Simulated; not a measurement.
# GeI4: what a guessed cell relaxes into

Where does this trial cell of GeI4 go when cell and atoms are let free?

Computed with an electronic-structure code (DFT PBE, scalar-relativistic, plane waves, PAW, unless a step's input says otherwise).

1 further run of the same task is left out (it didn't finish).

## (1) The starting structure

It takes space group R-3m (No. 166, trigonal). Conventional cell: a = 3.914 Å, b = 3.914 Å, c = 46.867 Å, α = 90.00°, β = 90.00°, γ = 120.00°. Ge (site symmetry -3m) is surrounded by 6 I at 3.84 Å and 6 Ge at 3.91 Å. Around I (site symmetry 3m) lie 3 Ge at 3.84 Å and 9 I at 3.87 to 3.91 Å. I (site symmetry 3m) is surrounded by 12 I at 3.85 to 3.91 Å.

Structure file:

```cif
data_structure
_symmetry_space_group_name_H-M 'P 1'
_symmetry_Int_Tables_number 1
_cell_length_a 15.7848
_cell_length_b 15.7848
_cell_length_c 15.7848
_cell_angle_alpha 14.244
_cell_angle_beta 14.244
_cell_angle_gamma 14.244
_cell_volume 207.28
loop_
_atom_site_label
_atom_site_type_symbol
_atom_site_fract_x
_atom_site_fract_y
_atom_site_fract_z
_atom_site_occupancy
Ge1 Ge 0.00000 0.00000 0.00000 1
I1 I 0.39970 0.39970 0.39970 1
I2 I 0.80008 0.80008 0.80008 1
I3 I 0.19992 0.19992 0.19992 1
I4 I 0.60030 0.60030 0.60030 1
```

A structure generator made this guess: species swapped into a database cell of BiPb4 (R-3m, No. 166), with Ge on the Bi sites and I on the Pb sites. Lengths come from tabulated atomic sizes and are only a guess.

## (2) Probe: one point on a coarse mesh

File input.yaml:

```yaml
crystal:
  lattice:
    - [1.95707946, 1.12992035, 15.62217227]
    - [-1.95707946, 1.12992035, 15.62217227]
    - [0.0, -2.25984071, 15.62217227]
  atoms:
    - { symbol: Ge, position: [0.0, 0.0, 0.0] }
    - { symbol: I, position: [0.39969799, 0.39969799, 0.39969799] }
    - { symbol: I, position: [0.80008298, 0.80008298, 0.80008298] }
    - { symbol: I, position: [0.19991702, 0.19991702, 0.19991702] }
    - { symbol: I, position: [0.60030201, 0.60030201, 0.60030201] }
basis:
  ecutwfc: 420
kpoints:
  mp_grid: { grid: [6, 6, 6] }
hamiltonian:
  xc: pbe
scf:
  occupations: { method: gaussian, width: 0.1 }
  lower_state_search: "off"
output:
  forces: true
  stress: true
  eigenvalues: true
```

Launch:

```
> dft run input.yaml --threads 1 --pin off --max-ram 2560MiB --backend cpu --events-out ev --progress --plain --runs-dir out
```

The program printed, cut to the lines that bear on the results:

```text
Warning: RAYON_NUM_THREADS=1 ignored (pool sized by the plan → 1); use --threads N
[...]
Pseudopotentials: kind: paw
Pseudopotential: Ge, paw, valence charge 14, recommended cutoff 420 eV (normal), Ge.paw
Pseudopotential: I, paw, valence charge 17, recommended cutoff 420 eV (normal), I.paw
Functional definition: PBE
[...]
Crystal: 5 atoms, lattice volume = 207.276 Å³
Basis set: ecut = 420 eV, 4109 PW (Γ), FFT grids on a1−a3, a2−a3, a3, exchange–correlation on 54×54×216 points (8 copies of the dense FFT grid, shifted against one another)
Bands: 50, of which v1, the nominal top of the filled ones, is band 41 counted from 1 (40 counted from 0)
Symmetry: 12 space group operations
[...]
SCF converged after 7 iterations
Free energy (F): -34343.421330 eV
[...]
E sigma→0 (E₀):  -34343.400361 eV
Entropy (-TS):   -0.041938 eV (-8.388 meV/atom)
Fermi energy:    4.565360 eV
[...]
--- Forces (eV/Å), atoms counted from 1 ---
  atom   1  Ge     0.00000000     0.00000000     0.00000000
  atom   2  I      0.00000000     0.00000000    -0.75823096
  atom   3  I      0.00000000    -0.00000000     0.14660683
  atom   4  I      0.00000000     0.00000000    -0.14660683
  atom   5  I      0.00000000    -0.00000000     0.75823096
[...]
--- Stress (GPa, compression-positive) ---
       -2.835772      -0.000000      -0.000000
        0.000000      -2.835772       0.000000
       -0.000000       0.000000      -5.175587
  P = ⅓ Tr σ = -3.6157 GPa (-36.157 kbar)
--- Band table (eV; the first three rows and the last of 32) ---
[...]
```

It took 13 s on 1 thread of Arm Neoverse V2, shared host; peak memory 0.55 GiB.

From the probe: pressure -3.6 GPa, largest force 0.76 eV/Å, gap on this mesh none (metal). A cheap, loose relaxation comes first.

[end of part 1 of 3]
